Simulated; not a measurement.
# TiCo2: tests of the settings, part 2 of 3

Aim, for TiCo2: sweep the ratio of density to wavefunction cutoff.

DFT r2SCAN, scalar-relativistic, plane waves, PAW.

## (4) Ratio of density to wavefunction cutoff set to 3

Input file input.yaml:

```yaml
crystal:
  lattice:
    - [0.0, 3.352, 3.352]
    - [3.352, 0.0, 3.352]
    - [3.352, 3.352, 0.0]
  atoms:
    - { symbol: Ti, position: [0.5, 0.5, 0.5], spin: -0.73 }
    - { symbol: Ti, position: [0.75, 0.75, 0.75], spin: -0.73 }
    - { symbol: Co, position: [0.125, 0.125, 0.125], spin: 1.71 }
    - { symbol: Co, position: [0.625, 0.125, 0.125], spin: 1.71 }
    - { symbol: Co, position: [0.125, 0.125, 0.625], spin: 1.71 }
    - { symbol: Co, position: [0.125, 0.625, 0.125], spin: 1.71 }
basis:
  ecutwfc: 500
  ecutrho_ratio: 3
kpoints:
  mp_grid: { grid: [10, 10, 10] }
hamiltonian:
  xc: r2scan
scf:
  occupations: { method: gaussian, width: 0.1 }
output:
  forces: true
  stress: true
  eigenvalues: true
  populations: true
magnetization:
  spin_polarized: true
```

Started as:

```sh
> dft run input.yaml --threads 1 --pin off --max-ram 2560MiB --backend cpu --events-out ev --progress --plain --runs-dir out
```

What it wrote:

```text
Warning: basis.ecutrho_ratio = 3 (ecutrho = 1500 eV) is below the records' recommended 2000 eV
settings of this run that can trade accuracy for cost: basis.ecutrho_ratio < 4. Do not mix this run's numbers with those of runs without the same settings; the input reference describes each key
Warning: RAYON_NUM_THREADS=1 ignored (pool sized by the plan → 1); use --threads N
Engine: dft, x86_64-unknown-linux-gnu
Pseudopotentials: kind: paw
Pseudopotential: Ti, paw, valence charge 12, recommended cutoff 500 eV (meta_gga), Ti.paw
Pseudopotential: Co, paw, valence charge 17, recommended cutoff 500 eV (meta_gga), Co.paw
Functional definition: r2SCAN
  parameter k0 = 0.174
  parameter k1 = 0.065
  parameter a1 = 4.9479
  exchange = r2scan_x(k0 = k0, k1 = k1, a1 = a1)
  correlation = r2scan_c
Crystal: 6 atoms, lattice volume = 75.326 Å³
Basis set: ecut = 500 eV, 1917 PW (Γ), exchange–correlation on 128×128×128 points (64 copies of the dense FFT grid, shifted against one another)
Bands: 61, of which v1, the nominal top of the filled ones, is band 46 counted from 1 (45 counted from 0)
Symmetry: 48 space group operations
Space group: Fd-3m (ITA 227), of the structure as read, at distance tolerance 4.2e-5 Å
Magnetic group: BNS 227.128 (UNI 1630), of the structure as read, at distance tolerance 4.2e-5 Å
k-points: 47 of 1000
Non-local potential: Ti, projectors of the file, l = 0: 3, l = 1: 2, l = 2: 3, l = 3: 1
Non-local potential: Co, projectors of the file, l = 0: 3, l = 1: 2, l = 2: 3, l = 3: 1
PAW form: soft (Blöchl's): semilocal exchange-correlation on the pseudo side does not see the compensation charge
PAW frozen core: Ti, regenerated for the run's functional (the file was generated under x = pbe(κ = 0.804, μ = 0.2195149727645171), c = pbe(β = 0.06672455060314922))
PAW frozen core: Co, regenerated for the run's functional (the file was generated under x = pbe(κ = 0.804, μ = 0.2195149727645171), c = pbe(β = 0.06672455060314922))
PAW one-centre angular grid: Ti, 590 points (default); XC on 160 Gauss nodes
PAW one-centre angular grid: Co, 590 points (default); XC on 160 Gauss nodes
Initial density: superposition of atomic densities (chi_scale 0.1, normalization cell)
Starting moments: Σ|m| = 8.3 μB on 6 of 6 sites
Initial wavefunctions: pseudopotential atomic-orbital guess
Functional: x = r2scan, c = r2scan; τ floored in thin density (d = 2e-4 eV/Å³)
SCF iter   1: F=—  HF=-25535.979465 eV  |F-HF|=—  |Δ(HF+E_count)|=         —  Δρ=6.95e-2 (↑3.83e-2 ↓6.95e-2)  dr2=6.63e0  dr2_τ=4.42e-2  dr2_m=2.39e-1  M=4.822 μB ∫|m|=7.890 μB  β_m=1.00  ethr=3.10e-3  ⟨swp⟩=4.8  Hψ=16854  notcnv=0  defer=35
Mixer restart at iter 1: flushing history
preconditioner: auto → Kerker (q_TF=auto, 2.821 Å⁻¹)  [metal: Δε(μ)=0.027 eV  Ē_g=6.112 eV  σ=0.100 eV  W_gap=0.15  n_scr=26 (ndim 8)  ℏωp=28.4 eV  f_vac=0.000  D(μ)=4.74/eV (n_scr^D=58)]
spin=Collinear: Kerker preconditioning applied to the charge; magnetization (m = ρ↑ − ρ↓) channel mixes plain (no charge-response kernel on spin).
SCF iter   2: F=—  HF=-25534.101644 eV  |F-HF|=—  |Δ(HF+E_count)|=    1.88e0  Δρ=2.64e-2 (↑2.42e-2 ↓2.64e-2)  dr2=3.19e0  dr2_τ=5.31e-3  dr2_m=2.50e-2  M=4.601 μB ∫|m|=8.124 μB  β_m=1.00  ethr=3.10e-3  ⟨swp⟩=2.5  Hψ=9715  notcnv=0  defer=563  κ⁻¹=1.0e0(r=1)
SCF iter   3: F=—  HF=-25534.867562 eV  |F-HF|=—  |Δ(HF+E_count)|=   7.66e-1  Δρ=1.90e-2 (↑1.90e-2 ↓1.90e-2)  dr2=2.26e0  dr2_τ=6.86e-4  dr2_m=1.42e-3  M=4.447 μB ∫|m|=8.197 μB  β_m=1.00  ethr=3.10e-3  ⟨swp⟩=2.0  Hψ=6711  notcnv=0  defer=575  κ⁻¹=3.8e-2(r=2)
SCF iter   4: F=—  HF=-25536.251039 eV  |F-HF|=—  |Δ(HF+E_count)|=    1.38e0  Δρ=9.57e-3 (↑8.75e-3 ↓9.57e-3)  dr2=4.15e-1  dr2_τ=1.70e-4  dr2_m=6.53e-4  M=4.157 μB ∫|m|=8.171 μB  β_m=1.00  ethr=2.45e-3  ⟨swp⟩=3.1  Hψ=10071  notcnv=0  defer=584  κ⁻¹=6.3e-3(r=3)
SCF iter   5: F=—  HF=-25536.255145 eV  |F-HF|=—  |Δ(HF+E_count)|=   4.11e-3  Δρ=6.56e-3 (↑6.09e-3 ↓6.56e-3)  dr2=1.26e-1  dr2_τ=2.51e-4  dr2_m=9.62e-4  M=4.163 μB ∫|m|=8.123 μB  β_m=1.00  ethr=4.51e-4  ⟨swp⟩=2.3  Hψ=7354  notcnv=0  defer=525  κ⁻¹=3.5e-3(r=4)
SCF iter   6: F=—  HF=-25536.327081 eV  |F-HF|=—  |Δ(HF+E_count)|=         —  Δρ=5.71e-3 (↑2.76e-3 ↓5.71e-3)  dr2=3.06e-2  dr2_τ=1.64e-4  dr2_m=2.64e-3  M=4.157 μB ∫|m|=8.248 μB  β_m=1.00  ethr=1.37e-4  ⟨swp⟩=2.1  Hψ=10033  notcnv=0  defer=525
Mixer restart at iter 6: flushing history
SCF iter   7: F=—  HF=-25536.337564 eV  |F-HF|=—  |Δ(HF+E_count)|=   1.05e-2  Δρ=5.34e-3 (↑2.58e-3 ↓5.34e-3)  dr2=3.59e-2  dr2_τ=4.74e-5  dr2_m=1.61e-3  M=4.146 μB ∫|m|=8.345 μB  β_m=1.00  ethr=3.32e-5  ⟨swp⟩=1.0  Hψ=5754  notcnv=0  defer=520  κ⁻¹=1.0e0(r=1)
SCF iter   8: F=—  HF=-25536.324718 eV  |F-HF|=—  |Δ(HF+E_count)|=   1.28e-2  Δρ=7.08e-3 (↑3.06e-3 ↓7.08e-3)  dr2=4.96e-2  dr2_τ=1.30e-4  dr2_m=3.67e-3  M=4.152 μB ∫|m|=8.268 μB  β_m=1.00  ethr=3.32e-5  ⟨swp⟩=1.2  Hψ=5786  notcnv=0  defer=520  κ⁻¹=6.0e-1(r=2)
SCF iter   9: F=—  HF=-25536.346831 eV  |F-HF|=—  |Δ(HF+E_count)|=   2.21e-2  Δρ=1.56e-3 (↑1.06e-3 ↓1.56e-3)  dr2=4.36e-3  dr2_τ=5.64e-6  dr2_m=7.95e-5  M=4.145 μB ∫|m|=8.402 μB  β_m=1.00  ethr=3.32e-5  ⟨swp⟩=2.0  Hψ=8654  notcnv=0  defer=520  κ⁻¹=1.0e-3(r=3)
SCF iter  10: F=—  HF=-25536.347048 eV  |F-HF|=—  |Δ(HF+E_count)|=   2.17e-4  Δρ=7.25e-4 (↑5.43e-4 ↓7.25e-4)  dr2=2.89e-4  dr2_τ=7.95e-7  dr2_m=1.52e-5  M=4.145 μB ∫|m|=8.396 μB  β_m=1.00  ethr=4.74e-6  ⟨swp⟩=2.3  Hψ=8919  notcnv=0  defer=498  κ⁻¹=3.5e-4(r=4)
SCF iter  11: F=—  HF=-25536.347537 eV  |F-HF|=—  |Δ(HF+E_count)|=   4.90e-4  Δρ=5.46e-4 (↑3.28e-4 ↓5.46e-4)  dr2=1.25e-4  dr2_τ=6.19e-7  dr2_m=2.53e-5  M=4.142 μB ∫|m|=8.392 μB  β_m=1.00  ethr=3.14e-7  ⟨swp⟩=2.0  Hψ=8464  notcnv=0  defer=498  κ⁻¹=2.0e-4(r=5)
SCF iter  12: F=—  HF=-25536.348079 eV  |F-HF|=—  |Δ(HF+E_count)|=   5.42e-4  Δρ=5.60e-4 (↑2.04e-4 ↓5.60e-4)  dr2=3.09e-4  dr2_τ=1.29e-6  dr2_m=2.76e-5  M=4.139 μB ∫|m|=8.374 μB  β_m=1.00  ethr=1.36e-7  ⟨swp⟩=2.0  Hψ=9149  notcnv=0  defer=498  κ⁻¹=1.0e-4(r=6)
SCF iter  13: F=—  HF=-25536.348147 eV  |F-HF|=—  |Δ(HF+E_count)|=   6.74e-5  Δρ=3.79e-4 (↑1.61e-4 ↓3.79e-4)  dr2=1.09e-4  dr2_τ=5.74e-7  dr2_m=1.41e-5  M=4.138 μB ∫|m|=8.371 μB  β_m=1.00  ethr=1.36e-7  ⟨swp⟩=1.9  Hψ=7211  notcnv=0  defer=498  κ⁻¹=2.4e-5(r=7)
SCF iter  14: F=—  HF=-25536.348332 eV  |F-HF|=—  |Δ(HF+E_count)|=   1.85e-4  Δρ=1.81e-4 (↑1.43e-4 ↓1.81e-4)  dr2=5.85e-5  dr2_τ=3.53e-7  dr2_m=9.86e-7  M=4.136 μB ∫|m|=8.348 μB  β_m=1.00  ethr=1.18e-7  ⟨swp⟩=2.6  Hψ=10507  notcnv=0  defer=498  κ⁻¹=3.4e-6(r=8)
SCF iter  15: F=—  HF=-25536.348353 eV  |F-HF|=—  |Δ(HF+E_count)|=   2.11e-5  Δρ=3.60e-5 (↑2.73e-5 ↓3.60e-5)  dr2=8.36e-7  dr2_τ=6.92e-9  dr2_m=9.68e-8  M=4.137 μB ∫|m|=8.345 μB  β_m=1.00  ethr=6.36e-8  ⟨swp⟩=2.0  Hψ=7436  notcnv=0  defer=498  κ⁻¹=2.2e-6(r=8)
SCF iter  16: F=—  HF=-25536.348354 eV  |F-HF|=—  |Δ(HF+E_count)|=   1.23e-6  Δρ=3.51e-5 (↑2.28e-5 ↓3.51e-5)  dr2=1.63e-6  dr2_τ=4.16e-9  dr2_m=3.18e-8  M=4.138 μB ∫|m|=8.344 μB  β_m=1.00  ethr=9.09e-10  ⟨swp⟩=2.0  Hψ=8672  notcnv=0  defer=498  κ⁻¹=2.4e-6(r=8)
SCF iter  17: F=—  HF=-25536.348355 eV  |F-HF|=—  |Δ(HF+E_count)|=   1.06e-6  Δρ=1.80e-5 (↑1.26e-5 ↓1.80e-5)  dr2=4.05e-7  dr2_τ=4.09e-9  dr2_m=1.72e-8  M=4.138 μB ∫|m|=8.344 μB  β_m=1.00  ethr=9.09e-10  ⟨swp⟩=2.0  Hψ=7782  notcnv=0  defer=498  κ⁻¹=2.8e-6(r=8)
SCF iter  18: F=—  HF=-25536.348356 eV  |F-HF|=—  |Δ(HF+E_count)|=   6.62e-7  Δρ=6.48e-6 (↑5.89e-6 ↓6.48e-6)  dr2=6.04e-8  dr2_τ=1.12e-10  dr2_m=5.75e-10  M=4.137 μB ∫|m|=8.344 μB  β_m=1.00  ethr=4.40e-10  ⟨swp⟩=2.0  Hψ=9767  notcnv=0  defer=498  κ⁻¹=3.5e-6(r=8)
SCF iter  19: F=—  HF=-25536.348356 eV  |F-HF|=—  |Δ(HF+E_count)|=   1.63e-8  Δρ=1.50e-5 (↑3.97e-6 ↓1.50e-5)  dr2=1.76e-7  dr2_τ=1.44e-9  dr2_m=2.85e-8  M=4.137 μB ∫|m|=8.344 μB  β_m=1.00  ethr=6.57e-11  ⟨swp⟩=2.0  Hψ=7833  notcnv=0  defer=498  κ⁻¹=4.4e-6(r=8)
SCF iter  20: F=—  HF=-25536.348356 eV  |F-HF|=—  |Δ(HF+E_count)|=   9.34e-8  Δρ=4.21e-6 (↑4.21e-6 ↓2.38e-6)  dr2=2.46e-8  dr2_τ=1.70e-10  dr2_m=9.65e-10  M=4.137 μB ∫|m|=8.344 μB  β_m=1.00  ethr=6.57e-11  ⟨swp⟩=2.2  Hψ=10238  notcnv=0  defer=498  κ⁻¹=4.3e-6(r=8)
SCF iter  21: F=-25536.348356 eV  HF=-25536.348356 eV  |F-HF|=2.33e-10  |Δ(HF+E_count)|=   5.79e-9  Δρ=1.57e-6 (↑1.47e-6 ↓1.57e-6)  dr2=5.06e-9  dr2_τ=1.43e-11  dr2_m=4.51e-11  M=4.138 μB ∫|m|=8.343 μB  ethr=2.68e-11  ⟨swp⟩=8.5  Hψ=21148  notcnv=0
SCF 1 converged in 21 iterations: F = -25536.348356 eV  dr2 = 5.06e-9
this state was not tested for a lower state beside it, because the mixer in use, unlike msr1, does not test its closes by its own steps (another_mixer; see scf.mixing.algorithm and scf.lower_state_search)
SCF converged after 21 iterations
Magnetization: 4.1375 μB (48.0688 up, 43.9312 down)
Absolute magnetization: 8.3451 μB (∫|ρ↑−ρ↓|, with the PAW one-centre terms)
Spin contamination: 1.2117 ħ² per cell (⟨S²⟩ above its minimum at these occupations)
Per-site moments (μB) at R_I (Å): [(-0.6651524007929329, 1.1464742744061027), (-0.6651524007929326, 1.1464742744061027), (1.5541291633632994, 0.9777165463466391), (1.5541291633632992, 0.9777165463466391), (1.5541291633632992, 0.9777165463466391), (1.5541291633632985, 0.9777165463466391)]
Free energy (F): -25536.348356 eV
Harris-Foulkes:  -25536.348356 eV  (|F-HF|=2.33e-10)
Internal energy: -25536.327857 eV  (E = F + TS)
E sigma→0 (E₀):  -25536.338106 eV
Entropy (-TS):   -0.020499 eV (-3.417 meV/atom)
Fermi energy:    17.249723 eV
--- Per-component energies (eV) ---
  E_band       = -1452.062089
  E_kinetic    = 2367.433604
  E_local      = -14358.458713  (includes V_loc(G=0)·N_el)
  E_nonlocal   = 1827.345134
  E_hartree    = 6103.005710
  E_xc         = -820.306844
  E_vxc        = -1191.423191  (∫ρ·V_xc dr)
  E_paw        = -8202.773308  (= ΣΔE_a)
  E_vpaw       = -2380.727534  (= ΣTr[D̂ρ^β])
  E_aug_tail   = 0.002380  (compensation charges beyond the density's cutoff)
  E_vtau       = 77.745369  (kinetic-family band-sum trace: ∫τ·v_τ [+ j·A + Jᵃ·Aᵃ] dr)
  E_ewald      = -12450.888079
  E_core_change = -1.687739  (= ΣΔE_core)
  E_smearing   = -0.020499  (= −TS)
  E_closure    = -0.000000  (closes the sum)
  Σ components = -25536.348356   (vs F -25536.348356, Δ=0.00e0)
--- Forces (eV/Å), atoms counted from 1 ---
  atom   1  Ti    -0.00000000     0.00000000    -0.00000000
  atom   2  Ti    -0.00000000     0.00000000     0.00000000
  atom   3  Co    -0.00000000     0.00000000     0.00000000
  atom   4  Co    -0.00000000     0.00000000     0.00000000
  atom   5  Co    -0.00000000    -0.00000000     0.00000000
  atom   6  Co    -0.00000000     0.00000000    -0.00000000
  max |Σ_I F_I| component: 1.73e-18 eV/Å
--- Stress (GPa, compression-positive) ---
       -1.320592      -0.000000       0.000000
       -0.000000      -1.320592       0.000000
       -0.000000      -0.000000      -1.320592
  P = ⅓ Tr σ = -1.3206 GPa (-13.206 kbar)
--- Band table (eV; the first three rows and the last of 94) ---
  k-point 0 ↑: bands = ["-83.0243", "-82.9606", "-82.9606", "-82.9606", "-45.0330", "-44.8951", "-44.8951", "-44.8951", "-44.8533", "-44.8533", "-44.7033", "-44.7033", "-44.7033", "-44.5932", "-44.5932", "-44.5932", "-42.0171", "-41.9356", "-17.2485", "-17.2485", "-17.2485", "-17.0673", "-17.0673", "-17.0673", "8.5293", "11.4423", "12.0533", "12.0533", "12.0533", "12.8619", "12.8619", "12.8619", "13.1378", "13.1378", "14.7821", "14.7821", "14.8040", "14.8040", "14.8040", "15.1536", "15.1536", "15.1536", "15.9358", "15.9358", "16.4445", "16.4445", "16.4445", "16.5344", "16.5344", "16.5344", "18.1396", "18.1396", "18.1396", "18.2532", "19.9088", "19.9088", "22.9872", "22.9872", "22.9872", "25.0213", "25.0213"]
  k-point 1 ↑: bands = ["-83.0232", "-82.9617", "-82.9606", "-82.9606", "-45.0261", "-44.8931", "-44.8921", "-44.8921", "-44.8517", "-44.8517", "-44.7066", "-44.7066", "-44.7033", "-44.6024", "-44.5945", "-44.5945", "-42.0154", "-41.9371", "-17.2505", "-17.2505", "-17.2480", "-17.0684", "-17.0652", "-17.0652", "8.6445", "11.4913", "12.0626", "12.0875", "12.0875", "12.8319", "12.8901", "12.8901", "13.1610", "13.1610", "14.6894", "14.6894", "14.7848", "14.7848", "14.8001", "15.0387", "15.0897", "15.0897", "15.8727", "15.8727", "16.3279", "16.3279", "16.4039", "16.4444", "16.8725", "16.8725", "17.4618", "18.1063", "18.1063", "18.8930", "19.8907", "19.8907", "22.3694", "22.8837", "22.8837", "25.0904", "25.0904"]
  k-point 2 ↑: bands = ["-83.0199", "-82.9650", "-82.9606", "-82.9606", "-45.0079", "-44.8859", "-44.8850", "-44.8850", "-44.8456", "-44.8456", "-44.7167", "-44.7167", "-44.7033", "-44.6289", "-44.5976", "-44.5976", "-42.0108", "-41.9413", "-17.2556", "-17.2556", "-17.2474", "-17.0706", "-17.0601", "-17.0601", "8.9804", "11.6146", "12.0967", "12.1838", "12.1838", "12.7502", "12.9636", "12.9636", "13.2406", "13.2406", "14.4357", "14.4357", "14.7253", "14.7444", "14.7444", "14.7897", "14.9516", "14.9516", "15.6002", "15.6002", "15.8071", "16.4442", "16.6294", "16.6294", "17.0758", "17.2082", "17.2082", "18.0219", "18.0219", "19.4681", "19.8552", "19.8552", "21.3766", "22.5474", "22.5474", "24.8223", "24.8223"]
  k-point 46 ↓: bands = ["-80.5233", "-80.5233", "-80.4881", "-80.4881", "-42.7387", "-42.7387", "-42.4878", "-42.4878", "-42.3938", "-42.3938", "-42.3426", "-42.3426", "-42.3382", "-42.3382", "-42.2754", "-42.2754", "-42.2048", "-42.2048", "-18.0609", "-18.0609", "-17.9231", "-17.9231", "-17.7845", "-17.7845", "11.5441", "11.5441", "12.7269", "12.7269", "14.0587", "14.0587", "14.2558", "14.2558", "14.8181", "14.8181", "15.0834", "15.0834", "15.2470", "15.2470", "15.6265", "15.6265", "15.8245", "15.8245", "16.7030", "16.7030", "17.7810", "17.7810", "17.8458", "17.8458", "18.1075", "18.1075", "18.5079", "18.5079", "19.2373", "19.2373", "19.3097", "19.3097", "19.5461", "19.5461", "22.9902", "22.9902", "26.2649"]
--- Löwdin populations: 6 sites ---
  site symbol       q [e]    m [muB]
     0     Ti     11.8268    -0.8273
     1     Ti     11.8268    -0.8273
     2     Co     16.7684     1.5362
     3     Co     16.7684     1.5362
     4     Co     16.7684     1.5362
     5     Co     16.7684     1.5362
  spilling = 0.013833 (of n_electrons = 92.000000)
settings of this run that can trade accuracy for cost: basis.ecutrho_ratio < 4. Do not mix this run's numbers with those of runs without the same settings; the input reference describes each key
```

Wall time 85 s (1 thread of Oxide Virtual Turin-like (Zen 5), shared host); peak memory 0.89 GiB.

This run gives -4256.0564 eV/atom at zero smearing, pressure -1.32 GPa and no gap on the mesh. Site moments in spheres: Ti -0.67 (×2), Co +1.55 (×4) μB; cell moment 4.14 μB. The log warns that the cutoff lies under the recommended one; that the state wasn't tested for a lower one.

(Continued in part 3 of 3.)
